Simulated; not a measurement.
# CaTaO: what a guessed cell relaxes into

The task: take a trial cell of CaTaO to zero force and stress.

Method: DFT PBE, scalar-relativistic, plane waves, PAW.

**1. The starting structure**

The structure is tetragonal, space group P4/mmm (No. 123). The conventional cell has a = 3.559 Å, b = 3.559 Å, c = 3.625 Å, α = 90.00°, β = 90.00°, γ = 90.00°. Ca (site symmetry 4/mmm) is surrounded by 2 Ta at 1.81 Å and 4 O at 2.52 Å. Around Ta (site symmetry 4/mmm) lie 2 Ca at 1.81 Å. O (site symmetry 4/mmm) is surrounded by 4 Ca at 2.52 Å.

Structure file:

```
CELL_PARAMETERS angstrom
3.55947 0.00000 0.00000
0.00000 3.55947 0.00000
0.00000 0.00000 3.62547
ATOMIC_POSITIONS crystal
Ca 0.50000 0.50000 0.00000
Ta 0.50000 0.50000 0.50000
O 0.00000 0.00000 0.00000
```

The cell is invented: species swapped into a database cell of DyCoC (P4/mmm, No. 123), with O on the Dy sites, Ta on the Co sites and Ca on the C sites. Its size is a rough estimate.

**2. The guess as it stands, on a coarse mesh**

Input file input.yaml:

```yaml
crystal:
  lattice:
    - [3.55946967, 0.0, 0.0]
    - [0.0, 3.55946967, 0.0]
    - [0.0, 0.0, 3.62547023]
  atoms:
    - { symbol: Ca, position: [0.5, 0.5, 0.0] }
    - { symbol: Ta, position: [0.5, 0.5, 0.5] }
    - { symbol: O, position: [0.0, 0.0, 0.0] }
basis:
  ecutwfc: 420
kpoints:
  mp_grid: { grid: [6, 6, 6] }
hamiltonian:
  xc: pbe
scf:
  occupations: { method: gaussian, width: 0.1 }
  lower_state_search: "off"
output:
  forces: true
  stress: true
  eigenvalues: true
```

Command:

```console
$ dft run input.yaml --threads 1 --pin off --max-ram 2560MiB --backend cpu --events-out ev --progress --plain --runs-dir out
```

The log of the run, cut to the lines that bear on the results:

```text
[...]
SCF converged after 8 iterations
Free energy (F): -12301.389009 eV
[...]
E sigma→0 (E₀):  -12301.379055 eV
Entropy (-TS):   -0.019908 eV (-6.636 meV/atom)
Fermi energy:    12.548280 eV
[...]
--- Forces (eV/Å), atoms counted from 1 ---
  atom   1  Ca     0.00000000     0.00000000     0.00000000
  atom   2  Ta     0.00000000     0.00000000     0.00000000
  atom   3  O     -0.00000000     0.00000000     0.00000000
[...]
--- Stress (GPa, compression-positive) ---
      -21.413521       0.000000       0.000000
        0.000000     -21.413521       0.000000
        0.000000       0.000000     249.435688
  P = ⅓ Tr σ = 68.8695 GPa (688.695 kbar)
--- Band table (eV; the first three rows and the last of 40) ---
  k-point 0: bands = ["-55.8502", "-27.4670", "-25.9071", "-22.2213", "-22.2213", "-7.6418", "-7.6418", "-4.5351", "-4.3351", "8.7974", "9.2450", "9.2450", "10.3775", "10.3846", "10.3846", "10.3915", "13.4326", "13.7872", "18.4632"]
[...]
```

Wall time 2.4 s (1 thread of Intel Xeon Platinum 8259CL at 2.50GHz (Skylake/Cascade Lake), shared host); peak memory 0.38 GiB.

From the probe: pressure 68.9 GPa, largest force 0.00 eV/Å, gap on this mesh none (metal). A guess like this is first relaxed loosely on the coarse mesh.

**3. Spin check on a coarse mesh**

Edit input.yaml of step 2 so:

```diff
@@ -7,3 +7,3 @@
     - { symbol: Ca, position: [0.5, 0.5, 0.0] }
-    - { symbol: Ta, position: [0.5, 0.5, 0.5] }
+    - { symbol: Ta, position: [0.5, 0.5, 0.5], spin: 1.0 }
     - { symbol: O, position: [0.0, 0.0, 0.0] }
@@ -22 +22,4 @@
   eigenvalues: true
+  populations: true
+magnetization:
+  spin_polarized: true
```

Command:

```console
$ dft run input.yaml --threads 1 --pin off --max-ram 2560MiB --backend cpu --events-out ev --progress --plain --runs-dir out
```

The log of the run, cut to the lines that bear on the results:

```text
[...]
SCF converged after 18 iterations
Magnetization: -0.0000 μB (14.5000 up, 14.5000 down)
Absolute magnetization: 0.0000 μB (∫|ρ↑−ρ↓|, with the PAW one-centre terms)
Spin contamination: 0.0000 ħ² per cell (⟨S²⟩ above its minimum at these occupations)
Per-site moments (μB) at R_I (Å): [(1.0286133604510626e-7, 0.7477532349375), (-1.8999479532500174e-6, 0.7477532349375), (-5.359483014831701e-6, 1.0382316206974975)]
[...]
--- Band table (eV; the first three rows and the last of 80) ---
  k-point 0 ↑: bands = ["-55.8502", "-27.4671", "-25.9071", "-22.2212", "-22.2212", "-7.6419", "-7.6419", "-4.5350", "-4.3352", "8.7973", "9.2450", "9.2450", "10.3776", "10.3847", "10.3847", "10.3915", "13.4326", "13.7872", "18.4632"]
[...]
--- Löwdin populations: 3 sites ---
  site symbol       q [e]    m [muB]
     0     Ca      8.0264    -0.0000
     1     Ta     13.0878    -0.0000
     2      O      6.9214    -0.0000
  spilling = 0.033257 (of n_electrons = 29.000000)
```

Wall time 7.9 s (1 thread of Intel Xeon Platinum 8259CL at 2.50GHz (Skylake/Cascade Lake), shared host); peak memory 0.4 GiB.

Site by site:

```
atom  Löwdin electrons
 Ca1              8.03
 Ta2             13.09
  O3              6.92
```

The Löwdin counts miss 0.96 of the 29 electrons, which the atomic orbitals do not span, so they are no charges.

The same cell is solved with trial moments on Ta. The largest site moment that stays is 0.00 μB and the cell's total 0.00 μB. The workflow keeps spin only above 0.25 μB on a site, so the next run goes without spin.

(Part 1 of 3 ends here.)
